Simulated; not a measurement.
# P2C: what a guessed cell relaxes into, part 3 of 4

Aim: relax a trial structure of P2C and see where it ends.

DFT PBE, scalar-relativistic, plane waves, PAW.

## (5) Spin check on a coarse mesh

Input file input.yaml:

```yaml
crystal:
  lattice:
    - [2.8074622485, 0.0, 0.0]
    - [-1.4037311243, 2.4313336274, 0.0]
    - [0.0, 0.0, 11.0211168567]
  atoms:
    - { symbol: P, position: [0.3333333333, 0.6666666667, 0.3661727415] }
    - { symbol: P, position: [0.6666666667, 0.3333333333, 0.6338272585] }
    - { symbol: P, position: [0.6666666667, 0.3333333333, 0.8661727415] }
    - { symbol: P, position: [0.3333333333, 0.6666666667, 0.1338272585] }
    - { symbol: C, position: [0.0, 0.0, 0.25], spin: 1.0 }
    - { symbol: C, position: [0.0, 0.0, 0.75], spin: 1.0 }
basis:
  ecutwfc: 420
kpoints:
  mp_grid: { grid: [6, 6, 2] }
hamiltonian:
  xc: pbe
scf:
  occupations: { method: gaussian, width: 0.1 }
  lower_state_search: "off"
output:
  forces: true
  stress: true
  eigenvalues: true
  populations: true
magnetization:
  spin_polarized: true
```

Command:

```console
$ dft run input.yaml --threads 1 --pin off --max-ram 2560MiB --backend cpu --events-out ev --progress --plain --runs-dir out
```

What it wrote, cut to the lines that bear on the results:

```text
[...]
SCF converged after 15 iterations
Magnetization: 0.0000 μB (14.0000 up, 14.0000 down)
Absolute magnetization: 0.0000 μB (∫|ρ↑−ρ↓|, with the PAW one-centre terms)
Spin contamination: 0.0000 ħ² per cell (⟨S²⟩ above its minimum at these occupations)
[...]
--- Löwdin populations: 6 sites ---
  site symbol       q [e]    m [muB]
     0      P      4.5070     0.0000
     1      P      4.5070     0.0000
     2      P      4.5070     0.0000
     3      P      4.5070     0.0000
     4      C      4.7341     0.0000
     5      C      4.7341     0.0000
  spilling = 0.017997 (of n_electrons = 28.000000)
```

Wall time 7.8 s (1 thread of Intel Xeon at 2.70GHz, shared host); peak memory 0.36 GiB.

Site by site:

```
atom  Löwdin electrons
  P1              4.51
  P2              4.51
  P3              4.51
  P4              4.51
  C5              4.73
  C6              4.73
```

The Löwdin counts miss 0.50 of the 28 electrons, which the atomic orbitals do not span, so they are no charges.

The same cell is solved with trial moments on C. The largest site moment that stays is 0.00 μB and the cell's total 0.00 μB. The workflow keeps spin only above 0.25 μB on a site, so the next run goes without spin.

## (6) Relaxation on the finer mesh

The end of the coarse run is made exact in the group found at a tolerance of 0.06 Å and reduced to its primitive cell.

Input file input.yaml:

```yaml
crystal:
  lattice:
    - [2.8074622485, 0.0, 0.0]
    - [-1.4037311243, 2.4313336274, 0.0]
    - [0.0, 0.0, 11.0211168567]
  atoms:
    - { symbol: P, position: [0.3333333333, 0.6666666667, 0.3661727415] }
    - { symbol: P, position: [0.6666666667, 0.3333333333, 0.6338272585] }
    - { symbol: P, position: [0.6666666667, 0.3333333333, 0.8661727415] }
    - { symbol: P, position: [0.3333333333, 0.6666666667, 0.1338272585] }
    - { symbol: C, position: [0.0, 0.0, 0.25] }
    - { symbol: C, position: [0.0, 0.0, 0.75] }
basis:
  ecutwfc: 420
kpoints:
  mp_grid: { grid: [18, 18, 4] }
hamiltonian:
  xc: pbe
scf:
  occupations: { method: gaussian, width: 0.1 }
output:
  forces: true
  stress: true
  eigenvalues: true
  write_density: true
  write_potential: true
  elf: true
  volumetric_format: npy
relax:
  adjacent_minimum: "off"
  f_tol: 0.01
  max_steps: 80
  cell: { stress_tol: 0.05 }
```

Command:

```console
$ dft run input.yaml --threads 1 --pin off --max-ram 2560MiB --backend cpu --events-out ev --progress --plain --runs-dir out
```

What it wrote:

```text
Warning: RAYON_NUM_THREADS=1 ignored (pool sized by the plan → 1); use --threads N
[... 9 set-up lines as earlier in the session ...]
Crystal: 6 atoms, lattice volume = 75.229 Å³
Basis set: ecut = 420 eV, 1477 PW (Γ), exchange–correlation on 40×40×150 points (8 copies of the dense FFT grid, shifted against one another)
Bands: 20, of which v1, the nominal top of the filled ones, is band 14 counted from 1 (13 counted from 0)
[... 1 set-up line as earlier in the session ...]
Space group: P63/mmc (ITA 194), of the structure as read, at distance tolerance 4.2e-5 Å
k-points: 111 of 1296
[... 8 set-up lines as earlier in the session ...]
SCF iter   1: F=—  HF=-3517.249219 eV  |F-HF|=—  |Δ(HF+E_count)|=         —  Δρ=7.84e-3  dr2=5.12e-2  ethr=1.77e-3  ⟨swp⟩=5.6  Hψ=12643  notcnv=0
preconditioner: auto → none  [metal: Δε(μ)=0.016 eV  Ē_g=9.953 eV  σ=0.100 eV  W_gap=0.09  n_scr=8 (ndim 8)  ℏωp=22.7 eV  f_vac=0.000  D(μ)=1.95/eV (n_scr^D=6)  sad-step TF]
SCF iter   2: F=—  HF=-3517.242048 eV  |F-HF|=—  |Δ(HF+E_count)|=   7.17e-3  Δρ=4.60e-3  dr2=1.79e-2  ethr=1.83e-4  ⟨swp⟩=1.0  Hψ=3108  notcnv=0
SCF iter   3: F=—  HF=-3517.238963 eV  |F-HF|=—  |Δ(HF+E_count)|=   3.08e-3  Δρ=5.78e-4  dr2=2.57e-4  ethr=6.38e-5  ⟨swp⟩=2.9  Hψ=3814  notcnv=0
SCF iter   4: F=—  HF=-3517.238941 eV  |F-HF|=—  |Δ(HF+E_count)|=   2.16e-5  Δρ=1.74e-4  dr2=3.79e-5  ethr=9.18e-7  ⟨swp⟩=2.0  Hψ=3601  notcnv=0
SCF iter   5: F=—  HF=-3517.238937 eV  |F-HF|=—  |Δ(HF+E_count)|=   4.02e-6  Δρ=8.02e-5  dr2=1.53e-5  ethr=1.35e-7  ⟨swp⟩=2.1  Hψ=3232  notcnv=0
SCF iter   6: F=—  HF=-3517.238935 eV  |F-HF|=—  |Δ(HF+E_count)|=   2.18e-6  Δρ=2.98e-5  dr2=1.59e-6  ethr=5.48e-8  ⟨swp⟩=2.3  Hψ=2849  notcnv=0
SCF iter   7: F=-3517.238935 eV  HF=-3517.238935 eV  |F-HF|=1.83e-8  |Δ(HF+E_count)|=   1.06e-7  Δρ=7.82e-6  dr2=5.55e-8  ethr=3.57e-10  ⟨swp⟩=10.3  Hψ=16406  notcnv=0
SCF 1 converged in 7 iterations: F = -3517.238935 eV  dr2 = 5.55e-8
relax step   1: F+E_penalty+E_count = -3517.23893508 eV  Δ(F+E_penalty+E_count) = +0.000e0 eV  max|allowed force component| = 2.323e-2 eV/Å  Δτ_max = 0.0000 Å  P = -1.081 GPa  Ω = 75.229 Å³  (7 SCF iters, dr2 threshold 1.00e-7 eV, accepted)
Crystal: 6 atoms, lattice volume = 72.452 Å³
Basis set: ecut = 420 eV, 1439 PW (Γ), exchange–correlation on 40×40×150 points (8 copies of the dense FFT grid, shifted against one another)
[... 2 set-up lines as earlier in the session ...]
iter 1 solved again at ethr=3.18e-5 eV; its pass at ethr=3.10e-3 eV (dr2=8.91e-3 eV) is discarded
SCF iter   1: F=—  HF=-3517.247258 eV  |F-HF|=—  |Δ(HF+E_count)|=         —  Δρ=3.35e-3  dr2=9.19e-3  ethr=3.18e-5  ⟨swp⟩=1.8  Hψ=14340  notcnv=0
preconditioner: auto → none  [metal: Δε(μ)=0.012 eV  Ē_g=10.016 eV  σ=0.100 eV  W_gap=0.07  n_scr=6 (ndim 8)  ℏωp=23.1 eV  f_vac=0.000  D(μ)=2.21/eV (n_scr^D=6)]
SCF iter   2: F=—  HF=-3517.245325 eV  |F-HF|=—  |Δ(HF+E_count)|=   1.93e-3  Δρ=1.38e-3  dr2=1.03e-3  ethr=3.18e-5  ⟨swp⟩=2.3  Hψ=3314  notcnv=0
SCF iter   3: F=—  HF=-3517.245173 eV  |F-HF|=—  |Δ(HF+E_count)|=   1.52e-4  Δρ=5.82e-4  dr2=1.87e-4  ethr=3.69e-6  ⟨swp⟩=2.0  Hψ=3103  notcnv=0
SCF iter   4: F=—  HF=-3517.245154 eV  |F-HF|=—  |Δ(HF+E_count)|=   1.86e-5  Δρ=1.23e-4  dr2=1.60e-5  ethr=6.67e-7  ⟨swp⟩=2.0  Hψ=3076  notcnv=0
iter 5 did not close the SCF: its close was put off for the readings that it lacked (scf_convergence_deferred on its scf_iter line)
SCF iter   5: F=-3517.245152 eV  HF=-3517.245152 eV  |F-HF|=4.30e-8  |Δ(HF+E_count)|=   2.43e-6  Δρ=2.95e-5  dr2=2.99e-7  ethr=5.70e-8  ⟨swp⟩=2.0  Hψ=3120  notcnv=0
SCF iter   6: F=-3517.245152 eV  HF=-3517.245152 eV  |F-HF|=6.29e-10  |Δ(HF+E_count)|=   6.36e-8  Δρ=2.21e-6  dr2=1.67e-9  ethr=1.07e-9  ⟨swp⟩=6.3  Hψ=14751  notcnv=0
SCF 2 converged in 6 iterations: F = -3517.245152 eV  dr2 = 1.67e-9
relax step   2: F+E_penalty+E_count = -3517.24515175 eV  Δ(F+E_penalty+E_count) = -6.217e-3 eV  max|allowed force component| = 5.602e-2 eV/Å  Δτ_max = 0.0439 Å  P = +0.541 GPa  Ω = 72.452 Å³  energy of the carried Pulay correction = +2.491e-3 eV  (6 SCF iters, dr2 threshold 6.00e-7 eV, accepted)
Crystal: 6 atoms, lattice volume = 73.730 Å³
Basis set: ecut = 420 eV, 1465 PW (Γ), exchange–correlation on 40×40×150 points (8 copies of the dense FFT grid, shifted against one another)
iter 1 solved again at ethr=8.38e-6 eV; its pass at ethr=3.10e-3 eV (dr2=2.35e-3 eV) is discarded
SCF iter   1: F=—  HF=-3517.248792 eV  |F-HF|=—  |Δ(HF+E_count)|=         —  Δρ=1.60e-3  dr2=2.25e-3  ethr=8.38e-6  ⟨swp⟩=1.9  Hψ=14128  notcnv=0
preconditioner: auto → none  [metal: Δε(μ)=0.026 eV  Ē_g=9.972 eV  σ=0.100 eV  W_gap=0.14  n_scr=6 (ndim 8)  ℏωp=22.9 eV  f_vac=0.000  D(μ)=1.86/eV (n_scr^D=6)]
SCF iter   2: F=—  HF=-3517.248330 eV  |F-HF|=—  |Δ(HF+E_count)|=   4.62e-4  Δρ=6.58e-4  dr2=2.67e-4  ethr=8.04e-6  ⟨swp⟩=2.2  Hψ=3114  notcnv=0
SCF iter   3: F=—  HF=-3517.248290 eV  |F-HF|=—  |Δ(HF+E_count)|=   3.97e-5  Δρ=2.88e-4  dr2=5.07e-5  ethr=9.53e-7  ⟨swp⟩=2.0  Hψ=3107  notcnv=0
SCF iter   4: F=—  HF=-3517.248285 eV  |F-HF|=—  |Δ(HF+E_count)|=   5.16e-6  Δρ=5.86e-5  dr2=2.99e-6  ethr=1.81e-7  ⟨swp⟩=2.1  Hψ=3109  notcnv=0
iter 5 did not close the SCF: its close was put off for the readings that it lacked (scf_convergence_deferred on its scf_iter line)
SCF iter   5: F=-3517.248285 eV  HF=-3517.248285 eV  |F-HF|=1.21e-8  |Δ(HF+E_count)|=   2.74e-7  Δρ=1.42e-5  dr2=7.57e-8  ethr=1.07e-8  ⟨swp⟩=2.1  Hψ=3172  notcnv=0
SCF iter   6: F=-3517.248285 eV  HF=-3517.248285 eV  |F-HF|=1.53e-10  |Δ(HF+E_count)|=   1.65e-8  Δρ=1.01e-6  dr2=4.09e-10  ethr=2.70e-10  ⟨swp⟩=6.2  Hψ=14410  notcnv=0
SCF 3 converged in 6 iterations: F = -3517.248285 eV  dr2 = 4.09e-10
relax step   3: F+E_penalty+E_count = -3517.24828463 eV  Δ(F+E_penalty+E_count) = -3.133e-3 eV  max|allowed force component| = 1.287e-2 eV/Å  Δτ_max = 0.0215 Å  P = -0.185 GPa  Ω = 73.730 Å³  energy of the carried Pulay correction = +1.334e-3 eV  (6 SCF iters, dr2 threshold 6.00e-7 eV, accepted)
Crystal: 6 atoms, lattice volume = 73.546 Å³
iter 1 solved again at ethr=1.16e-7 eV; its pass at ethr=3.10e-3 eV (dr2=3.26e-5 eV) is discarded
SCF iter   1: F=—  HF=-3517.248527 eV  |F-HF|=—  |Δ(HF+E_count)|=         —  Δρ=2.23e-4  dr2=3.41e-5  ethr=1.16e-7  ⟨swp⟩=3.0  Hψ=13513  notcnv=0
preconditioner: auto → none  [metal: Δε(μ)=0.033 eV  Ē_g=9.988 eV  σ=0.100 eV  W_gap=0.18  n_scr=6 (ndim 8)  ℏωp=22.9 eV  f_vac=0.000  D(μ)=1.87/eV (n_scr^D=6)]
SCF iter   2: F=—  HF=-3517.248517 eV  |F-HF|=—  |Δ(HF+E_count)|=   9.96e-6  Δρ=8.41e-5  dr2=3.69e-6  ethr=1.16e-7  ⟨swp⟩=2.8  Hψ=3859  notcnv=0
SCF iter   3: F=—  HF=-3517.248516 eV  |F-HF|=—  |Δ(HF+E_count)|=   3.68e-7  Δρ=2.35e-5  dr2=6.21e-7  ethr=1.32e-8  ⟨swp⟩=2.3  Hψ=2999  notcnv=0
iter 4 did not close the SCF: its close was put off for the readings that it lacked (scf_convergence_deferred on its scf_iter line)
SCF iter   4: F=-3517.248516 eV  HF=-3517.248516 eV  |F-HF|=6.12e-8  |Δ(HF+E_count)|=   7.98e-8  Δρ=8.81e-6  dr2=9.34e-8  ethr=2.22e-9  ⟨swp⟩=2.0  Hψ=3138  notcnv=0
iter 5 did not close the SCF: its close was put off for the readings that it lacked (scf_convergence_deferred on its scf_iter line)
SCF iter   5: F=-3517.248516 eV  HF=-3517.248516 eV  |F-HF|=2.53e-10  |Δ(HF+E_count)|=   1.16e-8  Δρ=2.05e-6  dr2=1.74e-9  ethr=3.33e-10  ⟨swp⟩=2.1  Hψ=3038  notcnv=0
SCF iter   6: F=-3517.248516 eV  HF=-3517.248516 eV  |F-HF|=0.00e0  |Δ(HF+E_count)|=  3.90e-10  Δρ=1.49e-7  dr2=9.10e-12  ethr=6.23e-12  ⟨swp⟩=4.9  Hψ=11827  notcnv=0
SCF 4 converged in 6 iterations: F = -3517.248516 eV  dr2 = 9.10e-12
relax step   4: F+E_penalty+E_count = -3517.24851622 eV  Δ(F+E_penalty+E_count) = -2.316e-4 eV  max|allowed force component| = 2.325e-2 eV/Å  Δτ_max = 0.0015 Å  P = +0.052 GPa  Ω = 73.546 Å³  energy of the carried Pulay correction = +1.499e-3 eV  (6 SCF iters, dr2 threshold 2.61e-7 eV, accepted)
iter 1 solved again at ethr=4.17e-8 eV; its pass at ethr=3.10e-3 eV (dr2=1.17e-5 eV) is discarded
SCF iter   1: F=—  HF=-3517.248570 eV  |F-HF|=—  |Δ(HF+E_count)|=         —  Δρ=8.14e-5  dr2=1.06e-5  ethr=4.17e-8  ⟨swp⟩=2.5  Hψ=12744  notcnv=0
preconditioner: auto → none  [metal: Δε(μ)=0.036 eV  Ē_g=9.986 eV  σ=0.100 eV  W_gap=0.20  n_scr=6 (ndim 8)  ℏωp=22.9 eV  f_vac=0.000  D(μ)=1.88/eV (n_scr^D=6)]
SCF iter   2: F=—  HF=-3517.248566 eV  |F-HF|=—  |Δ(HF+E_count)|=   3.68e-6  Δρ=4.01e-5  dr2=2.04e-6  ethr=3.78e-8  ⟨swp⟩=2.0  Hψ=3152  notcnv=0
iter 3 did not close the SCF: its close was put off for the readings that it lacked (scf_convergence_deferred on its scf_iter line)
SCF iter   3: F=-3517.248565 eV  HF=-3517.248565 eV  |F-HF|=2.41e-8  |Δ(HF+E_count)|=   4.12e-7  Δρ=2.00e-5  dr2=1.51e-7  ethr=7.27e-9  ⟨swp⟩=2.0  Hψ=3101  notcnv=0
iter 4 did not close the SCF: its close was put off for the readings that it lacked (scf_convergence_deferred on its scf_iter line)
SCF iter   4: F=-3517.248565 eV  HF=-3517.248565 eV  |F-HF|=5.41e-10  |Δ(HF+E_count)|=   1.24e-8  Δρ=2.89e-6  dr2=2.27e-9  ethr=5.38e-10  ⟨swp⟩=2.1  Hψ=3813  notcnv=0
iter 5 did not close the SCF: its close was put off for the readings that it lacked (scf_convergence_deferred on its scf_iter line)
SCF iter   5: F=-3517.248565 eV  HF=-3517.248565 eV  |F-HF|=7.28e-11  |Δ(HF+E_count)|=  6.63e-10  Δρ=4.18e-7  dr2=1.19e-10  ethr=8.12e-12  ⟨swp⟩=2.1  Hψ=3767  notcnv=0
SCF iter   6: F=-3517.248565 eV  HF=-3517.248565 eV  |F-HF|=9.09e-13  |Δ(HF+E_count)|=  2.73e-11  Δρ=6.20e-8  dr2=1.08e-12  ethr=1.00e-12  ⟨swp⟩=4.0  Hψ=10830  notcnv=0
SCF 5 converged in 6 iterations: F = -3517.248565 eV  dr2 = 1.08e-12
relax step   5: F+E_penalty+E_count = -3517.24856541 eV  Δ(F+E_penalty+E_count) = -4.919e-5 eV  max|allowed force component| = 2.807e-5 eV/Å  Δτ_max = 0.0006 Å  P = -0.007 GPa  Ω = 73.546 Å³  energy of the carried Pulay correction = +1.499e-3 eV  (6 SCF iters, dr2 threshold 1.77e-7 eV, accepted)
[... 1 set-up line as earlier in the session ...]
iter 1 solved again at ethr=2.89e-7 eV; its pass at ethr=3.10e-3 eV (dr2=8.09e-5 eV) is discarded
SCF iter   1: F=—  HF=-3517.247253 eV  |F-HF|=—  |Δ(HF+E_count)|=         —  Δρ=6.60e-5  dr2=4.97e-7  ethr=2.89e-7  ⟨swp⟩=3.1  Hψ=18405  notcnv=0
preconditioner: auto → none  [metal: Δε(μ)=0.036 eV  Ē_g=9.985 eV  σ=0.100 eV  W_gap=0.20  n_scr=6 (ndim 8)  ℏωp=22.9 eV  f_vac=0.000  D(μ)=1.88/eV (n_scr^D=6)]
SCF iter   2: F=—  HF=-3517.247252 eV  |F-HF|=—  |Δ(HF+E_count)|=   9.82e-7  Δρ=3.26e-5  dr2=9.29e-8  ethr=1.78e-9  ⟨swp⟩=2.2  Hψ=3603  notcnv=0
SCF iter   3: F=—  HF=-3517.247252 eV  |F-HF|=—  |Δ(HF+E_count)|=   3.66e-7  Δρ=7.14e-6  dr2=2.09e-8  ethr=3.32e-10  ⟨swp⟩=2.5  Hψ=3734  notcnv=0
SCF iter   4: F=—  HF=-3517.247252 eV  |F-HF|=—  |Δ(HF+E_count)|=   1.34e-8  Δρ=1.47e-6  dr2=2.27e-9  ethr=7.47e-11  ⟨swp⟩=2.0  Hψ=3142  notcnv=0
iter 5 did not close the SCF: its close was put off for the readings that it lacked (scf_convergence_deferred on its scf_iter line)
SCF iter   5: F=-3517.247252 eV  HF=-3517.247252 eV  |F-HF|=8.64e-12  |Δ(HF+E_count)|=  2.86e-11  Δρ=3.53e-7  dr2=4.33e-11  ethr=8.10e-12  ⟨swp⟩=2.0  Hψ=3082  notcnv=0
SCF iter   6: F=-3517.247252 eV  HF=-3517.247252 eV  |F-HF|=2.73e-12  |Δ(HF+E_count)|=  2.64e-11  Δρ=3.40e-8  dr2=2.93e-13  ethr=1.00e-12  ⟨swp⟩=5.0  Hψ=10315  notcnv=0
SCF 6 converged in 6 iterations: F = -3517.247252 eV  dr2 = 2.93e-13
relax step   6: F+E_penalty+E_count = -3517.24725212 eV  Δ(F+E_penalty+E_count) = +1.313e-3 eV  max|allowed force component| = 3.522e-4 eV/Å  Δτ_max = 0.0000 Å  P = -0.035 GPa  Ω = 73.546 Å³  stress off target by 4.12e-2 GPa  SCF on the basis re-selected at this cell (its energy is not comparable with the rows above)  (6 SCF iters)
basis re-selected at this cell: Δ(F+E_penalty+E_count) = +1.313e-3 eV, ΔP = -0.028 GPa vs the last step (what re-selecting the basis moved, of the pressure what is left beyond the Pulay correction that the steps carried, after the strain that the cell walked since its last selection, with what the two solves' SCF thresholds leave and, on support functions, any second-order correction that the steps lacked; it is no measure of the basis error at this ecutwfc). This SCF's stress stands 4.12e-2 GPa from its target on what of the cell is left free (relax.cell.stress_tol is 5.00e-2 GPa) and its largest allowed force component is 3.52e-4 eV/Å (relax.f_tol is 1.00e-2 eV/Å): within both
SCF converged after 6 iterations
Free energy (F): -3517.247252 eV
Harris-Foulkes:  -3517.247252 eV  (|F-HF|=2.73e-12)
Internal energy: -3517.237863 eV  (E = F + TS)
E sigma→0 (E₀):  -3517.242558 eV
Entropy (-TS):   -0.009389 eV (-1.565 meV/atom)
Fermi energy:    10.953566 eV
--- Per-component energies (eV) ---
  E_band       = 97.588803
  E_kinetic    = 456.915588
  E_local      = -437.060491  (includes V_loc(G=0)·N_el)
  E_nonlocal   = 186.956480
  E_hartree    = 147.205629
  E_xc         = -341.889055
  E_vxc        = -362.612104  (∫ρ·V_xc dr)
  E_paw        = -2473.574337  (= ΣΔE_a)
  E_vpaw       = -41.021949  (= ΣTr[D̂ρ^β])
  E_aug_tail   = 0.000027  (compensation charges beyond the density's cutoff)
  E_ewald      = -1055.791704
  E_smearing   = -0.009389  (= −TS)
  E_closure    = 0.000000  (closes the sum)
  Σ components = -3517.247252   (vs F -3517.247252, Δ=0.00e0)
--- Forces (eV/Å), atoms counted from 1 ---
  atom   1  P      0.00000000     0.00000000     0.00035219
  atom   2  P     -0.00000000    -0.00000000    -0.00035219
  atom   3  P     -0.00000000    -0.00000000     0.00035219
  atom   4  P      0.00000000     0.00000000    -0.00035219
  atom   5  C     -0.00000000    -0.00000000     0.00000000
  atom   6  C      0.00000000     0.00000000     0.00000000
  max |Σ_I F_I| component: 2.78e-16 eV/Å
--- Stress (GPa, compression-positive) ---
       -0.031876      -0.000000       0.000000
        0.000000      -0.031876       0.000000
        0.000000       0.000000      -0.041150
  P = ⅓ Tr σ = -0.0350 GPa (-0.350 kbar)
--- Band table (eV; the first three rows and the last of 111) ---
  k-point 0: bands = ["-7.7927", "-7.6543", "-3.6484", "-2.8052", "1.2717", "4.2830", "5.7652", "9.5824", "9.5824", "9.5903", "9.5903", "9.9192", "14.4234", "15.0641", "15.5605", "15.5605", "15.7712", "15.7712", "15.8459", "15.8459"]
  k-point 1: bands = ["-7.7738", "-7.6760", "-3.5439", "-2.9552", "1.5884", "3.4825", "6.6788", "9.3430", "9.5836", "9.5836", "9.5893", "9.5893", "14.6506", "15.0341", "15.5771", "15.5771", "15.7043", "15.7043", "15.9070", "15.9070"]
  k-point 2: bands = ["-7.7263", "-7.7263", "-3.2708", "-3.2708", "2.4036", "2.4036", "8.0808", "8.0808", "9.5866", "9.5866", "9.5866", "9.5866", "14.9186", "14.9186", "15.6268", "15.6268", "15.6268", "15.6268", "15.9686", "15.9686"]
  k-point 110: bands = ["-1.5184", "-1.5184", "-1.3710", "-1.3710", "2.3372", "2.3372", "3.2674", "3.2674", "3.7045", "3.7045", "6.3275", "6.3275", "8.1555", "8.1555", "11.0038", "11.0038", "11.1680", "11.1680", "14.2696", "14.2696"]
--- Relaxed structure (5 steps of the walk, 5 accepted, 1 SCFs on fresh bases) ---
  F+E_penalty+E_count = -3517.24725212 eV   max|allowed force component| = 3.522e-4 eV/Å   (the final SCF, on the basis selected at the relaxed cell)
  cell:  # Å, volume = 73.5457 Å³
    - [2.804530541146653, 2.8837354667731483e-11, 0.0]
    - [-1.4022652705983003, 2.4287946943079013, 0.0]
    - [0.0, 0.0, 10.79707250102127]
  atoms:
    - { symbol: P, position: [0.3333333333333333, 0.6666666666666667, 0.3683910541410787] }
    - { symbol: P, position: [0.6666666666666667, 0.33333333333333337, 0.6316089458589214] }
    - { symbol: P, position: [0.6666666666666667, 0.33333333333333337, 0.8683910541410786] }
    - { symbol: P, position: [0.3333333333333333, 0.6666666666666667, 0.13160894585892122] }
    - { symbol: C, position: [4.84791069209053e-32, 8.012825221015526e-32, 0.25] }
    - { symbol: C, position: [-3.8149204693170366e-32, -7.703014705791126e-32, 0.7499999999999999] }
```

It took 75 s on 1 thread of Intel Xeon at 2.70GHz, shared host; peak memory 0.46 GiB.

The steps of the relaxation:

```
step  E - E(step 1) (eV/cell)  largest force component (eV/Å)  pressure (GPa)  volume (Å³)
   1                   0.0000                          0.0232           -1.08        75.23
   2                  -0.0062                          0.0560            0.54        72.45
   3                  -0.0094                          0.0129           -0.19        73.73
   4                  -0.0096                          0.0232            0.05        73.55
   5                  -0.0096                          0.0000           -0.01        73.55
   6                  -0.0083                          0.0004           -0.03        73.55
```

Step 1 is the start. Step 6 repeats the geometry before it on a plane-wave basis chosen anew for that cell, so its energy need not be comparable with the rows above.

|  | before | after | change |
| --- | --- | --- | --- |
| a (Å) | 2.807 | 2.805 | -0.1 % |
| b (Å) | 2.807 | 2.805 | -0.1 % |
| c (Å) | 11.021 | 10.797 | -2.0 % |
| volume (Å³/atom) | 12.54 | 12.26 | -2.2 % |
| shortest distance (Å) | 2.066 | 2.063 | -0.1 % |
| space group (0.01 Å) | P6_3/mmc | P6_3/mmc | same |

The run keeps the 24 symmetry operations of the start, so it could not have lowered the symmetry.

Density in a lattice plane of the grid's cell (edges 2.80 and 10.80 Å, at 0.000 of the third edge), which holds C.

Ten even steps from '0' (0.06 e/Å³) to '9' (1.64 e/Å³):
```
000100
012221
122322
752125
982128
752125
122322
012221
000100
000000
000100
012221
122322
752125
982128
752125
122322
012221
000100
000000
```
Columns run along the first of these edges and rows up along the second, over one cell in 6 and 20 even steps from the bottom left corner. Atoms in the plane (fractional): C at (0.00, 0.25), C at (1.00, 0.75).

ELF in the same plane.

Ten even steps from '0' (0.03) to '9' (0.83):
```
015751
038983
347874
786468
076167
786468
347874
038983
015751
001110
015751
038983
347874
786468
076167
786468
347874
038983
015751
001110
```
Columns run along the first of these edges and rows up along the second, over one cell in 6 and 20 even steps from the bottom left corner. Atoms in the plane (fractional): C at (0.00, 0.25), C at (1.00, 0.75).

Both are smooth fields of the valence electrons: close to the nuclei they are not physical.

The highest ELF values outside the cores: 0.90 in the shell around P, 0.8 Å from P; 0.82 on the C–P line, 0.7 Å from C; 0.80 on the P–C line, 0.8 Å from P.

(Continued in part 4 of 4.)
